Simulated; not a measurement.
# BH5P2S: reading failed and doubtful runs

Aim: try 3 inputs for BH5P2S as typed, read how each ends, and find what has to change.

Program: an electronic-structure code, Gaussian basis. Level of theory: the settings change from run to run. These are calculated values, not measurements.

### Step 1. The geometry

The structure was relaxed beforehand with PBE0-D4 in a triple-zeta def2 set.

SMILES `PBSP`, 9 atoms, charge 0, spin multiplicity 1.

Atoms are counted from 1 here; the program's logs count them from 0.

Bond lengths: P1–B2 1.895 Å, P1–H5 1.415 Å, P1–H6 1.416 Å, B2–S3 1.776 Å, B2–H7 1.193 Å, S3–P4 2.133 Å, P4–H8 1.421 Å, P4–H9 1.421 Å. Angles: B2–P1–H5 97.9°, B2–P1–H6 100.9°, H5–P1–H6 97.2°, P1–B2–S3 120.1°, P1–B2–H7 119.3°, S3–B2–H7 120.3°, B2–S3–P4 101.9°, S3–P4–H8 95.7°, S3–P4–H9 96.3°, H8–P4–H9 92.1°.

Coordinates:

```
atom     x (Å)     y (Å)     z (Å)
  P1   0.49650   2.42890   0.32467
  B2   0.36892   0.63578  -0.27598
  S3  -0.40370  -0.59370   0.74670
  P4   0.03483  -2.39007  -0.31659
  H5   0.09284   3.06367  -0.87436
  H6  -0.72915   2.56514   1.01969
  H7   0.91339   0.31963  -1.28916
  H8  -1.24963  -2.97373  -0.14586
  H9   0.56459  -3.10203   0.79380
```

### Step 2. Attempt 1

Input file in.yaml:

```yaml
crystal:
  periodic: [false, false, false]
  atoms:
    - {symbol: P, position_ang: [0.496505, 2.428904, 0.324666]}
    - {symbol: B, position_ang: [0.368919, 0.635783, -0.275976]}
    - {symbol: S, position_ang: [-0.403701, -0.593696, 0.746700]}
    - {symbol: P, position_ang: [0.034831, -2.390068, -0.316594]}
    - {symbol: H, position_ang: [0.092839, 3.063670, -0.874365]}
    - {symbol: H, position_ang: [-0.729145, 2.565138, 1.019692]}
    - {symbol: H, position_ang: [0.913385, 0.319627, -1.289160]}
    - {symbol: H, position_ang: [-1.249626, -2.973727, -0.145862]}
    - {symbol: H, position_ang: [0.564593, -3.102032, 0.793798]}
basis:
  gaussian: {orbitals: def2-mTZVPP, final_grid: {core_spheres: 1, valence_spheres: 1, degree: 5}}
hamiltonian: {xc: {name: wB97M-V}}
output: {forces: true}
```

The run is started by

```sh
> dft run in.yaml --threads 2 --pin off --events-out ev --progress --plain --max-ram 4352MiB
```

Standard output (excerpt; [...] marks lines left out):

```text
Functional definition: wB97M-V
  name "wB97M-V"
  cite "Mardirossian & Head-Gordon, J. Chem. Phys. 144, 214110 (2016) doi:10.1063/1.4952647"
  cite "Becke, J. Chem. Phys. 107, 8554 (1997) doi:10.1063/1.475007"
  cite "Vydrov & Van Voorhis, J. Chem. Phys. 133, 244103 (2010) doi:10.1063/1.3521275"
  # Of w^i u^j: cxij and so on, Table III.
[...]
  gx(w, u) = 1 - cx + cx01*u + cx10*w
  gss(w, u) = css00 + css04*u^4 + css10*w + css20*w^2 + css43*w^4*u^3
  gos(w, u) = cos00 + cos10*w + (cos20 + cos21*u)*w^2 + (cos60 + cos61*u)*w^6
[...]
      + integral(e_c_pw_mod_opposite_spin*gos(b97_w_opposite, b97_u_opposite)) + vv10(b, c)
1166 factors; integrals over basis functions are off by at most 1.2e-3 eV
330 factors; integrals over basis functions are off by at most 8.4e-6 eV
[...]
mean field -30156.31266126 eV, -1108.2240496185 hartree, gradient 6.3e-5 eV, S^2 0.000000; 0 other end points of the search recorded, 0 dependent functions left out
[...]
reference -30156.31289199 eV, -1108.2240580976 hartree; 28, 28 occupied and 97, 97 virtual orbitals, 1166 factors
Total energy: -30156.31289199 eV, -1108.2240580976 hartree
Atom 0 at     0.496505     2.428904     0.324666 Å, force    -0.109413    -4.137366    -0.963486 eV/Å
Atom 1 at     0.368919     0.635783    -0.275976 Å, force    -0.895911     0.063031     2.811168 eV/Å
Atom 2 at    -0.403701    -0.593696     0.746700 Å, force     2.290337     1.096857    -4.388064 eV/Å
Atom 3 at     0.034831    -2.390068    -0.316594 Å, force     0.314869     2.597467     1.622519 eV/Å
Atom 4 at     0.092839     3.063670    -0.874365 Å, force    -0.273216     0.356898    -0.274763 eV/Å
Atom 5 at    -0.729145     2.565138     1.019692 Å, force     0.063887     0.073255     0.136135 eV/Å
Atom 6 at     0.913385     0.319627    -1.289160 Å, force    -0.693729     0.165227     1.143722 eV/Å
Atom 7 at    -1.249626    -2.973727    -0.145862 Å, force    -0.813362    -0.324599     0.014105 eV/Å
Atom 8 at     0.564593    -3.102032     0.793798 Å, force     0.116537     0.109229    -0.101335 eV/Å
Dipole moment:    -0.190032    -0.247115    -0.001287 e Å
```

Run time: 9 s. Hardware: 2 threads of Intel Xeon Platinum 8175M at 2.50GHz, shared host.

What is wrong: It ended without an error, which proves nothing about the input. The integration grid is far too coarse. Its energy carries the error of the grid. Fix: drop final_grid and take the default grid.

### Step 3. Attempt 2

Input file in.yaml:

```yaml
crystal:
  periodic: [false, false, false]
  atoms:
    - {symbol: P, position_ang: [0.297903, 1.457342, 0.194800]}
    - {symbol: B, position_ang: [0.258243, 0.445048, -0.193183]}
    - {symbol: S, position_ang: [-0.282591, -0.415587, 0.448020]}
    - {symbol: P, position_ang: [0.020899, -1.673048, -0.189956]}
    - {symbol: H, position_ang: [0.055703, 1.838202, -0.524619]}
    - {symbol: H, position_ang: [-0.510402, 1.539083, 0.611815]}
    - {symbol: H, position_ang: [0.639369, 0.191776, -0.773496]}
    - {symbol: H, position_ang: [-0.749775, -2.081609, -0.102103]}
    - {symbol: H, position_ang: [0.395215, -2.171422, 0.476279]}
basis:
  gaussian: {orbitals: cc-pVTZ-DK}
hamiltonian: {xc: {name: SVWN5}}
```

Same command.

Standard output:

```text
Functional definition: SVWN5
  name "SVWN5"
  cite "Dirac, Proc. Camb. Phil. Soc. 26, 376 (1930) doi:10.1017/S0305004100016108"
  cite "Slater, Phys. Rev. 81, 385 (1951) doi:10.1103/PhysRev.81.385"
  cite "Vosko, Wilk & Nusair, Can. J. Phys. 58, 1200 (1980) doi:10.1139/p80-159"
  exchange = slater_x
  correlation = vwn5_c
1323 factors; their error is unknown
mean field evaluation 1: about -30006.8853 eV, gradient 1.4e2 eV
mean field evaluation 2: about -29878.0903 eV, gradient 2.4e2 eV
mean field evaluation 4: about -30046.2499 eV, gradient 2.5e1 eV
mean field evaluation 8: about -30047.8051 eV, gradient 1.8e-1 eV
mean field evaluation 16: about -30047.7625 eV, gradient 4.9e-4 eV
mean field -30047.76246507 eV, -1104.2349034864 hartree, gradient 1.4e-5 eV, S^2 0.000000; 0 other end points of the search recorded, 0 dependent functions left out
reference -30047.76249743 eV, -1104.2349046755 hartree; 28, 28 occupied and 174, 174 virtual orbitals, 1323 factors
Total energy: -30047.76249743 eV, -1104.2349046755 hartree
Relativity: scalar
```

Wall time 2.3 s (2 threads of Intel Xeon Platinum 8175M at 2.50GHz, shared host).

**Diagnosis.** It ended without an error, which proves nothing about the input. The geometry is squeezed well below its size. The shortest distance is 0.74 Å (B2–H7), against 1.19 Å in the relaxed molecule. Its energy is no property of the relaxed molecule. To mend it, use the relaxed coordinates.

### Step 4. Attempt 3

Input file in.yaml:

```yaml
crystal:
  periodic: [false, false, false]
  atoms:
    - {symbol: P, position_ang: [0.496505, 2.428904, 0.324666]}
    - {symbol: B, position_ang: [0.368919, 0.635783, -0.275976]}
    - {symbol: S, position_ang: [-0.403701, -0.593696, 0.746700]}
    - {symbol: P, position_ang: [0.034831, -2.390068, -0.316594]}
    - {symbol: H, position_ang: [0.092839, 3.063670, -0.874365]}
    - {symbol: H, position_ang: [-0.729145, 2.565138, 1.019692]}
    - {symbol: H, position_ang: [0.913385, 0.319627, -1.289160]}
    - {symbol: H, position_ang: [-1.249626, -2.973727, -0.145862]}
    - {symbol: H, position_ang: [0.564593, -3.102032, 0.793798]}
basis:
  gaussian: {orbitals: cc-pVTZ-DK, final_grid: {core_spheres: 20, valence_spheres: 16, degree: 47}}
total_charge: 1
magnetization: {spin_polarized: true, initial_magnetization: 1}
hamiltonian: {xc: {name: wB97X-V}}
scf: {max_iter: 3}
output: {forces: true}
```

Launched as before.

Standard output:

```text
Error: invalid value for `basis.gaussian`: such a run doesn't read scf.max_iter; remove what it names
```

Wall time 0.05 s (2 threads of Intel Xeon Platinum 8175M at 2.50GHz, shared host).

**Diagnosis.** Refused before any calculation. The input holds a key that doesn't belong there. It also asks for charge 1 and multiplicity 2, another species or state than the molecule above. 

### Step 5. Summary

```
attempt                level      ended                                            cause    time
      1  wB97M-V/def2-mTZVPP  converged           the integration grid is far too coarse     9 s
      2     SVWN5/cc-pVTZ-DK  converged     the geometry is squeezed well below its size   2.3 s
      3   wB97X-V/cc-pVTZ-DK    refused  the input holds a key that doesn't belong there  0.05 s
```

**Reading.** 2 converged, 1 refused. A refusal costs next to no computing time. The dangerous case is the input that converges on a wrong geometry, charge, spin, basis or grid: often only a look at the input shows it.
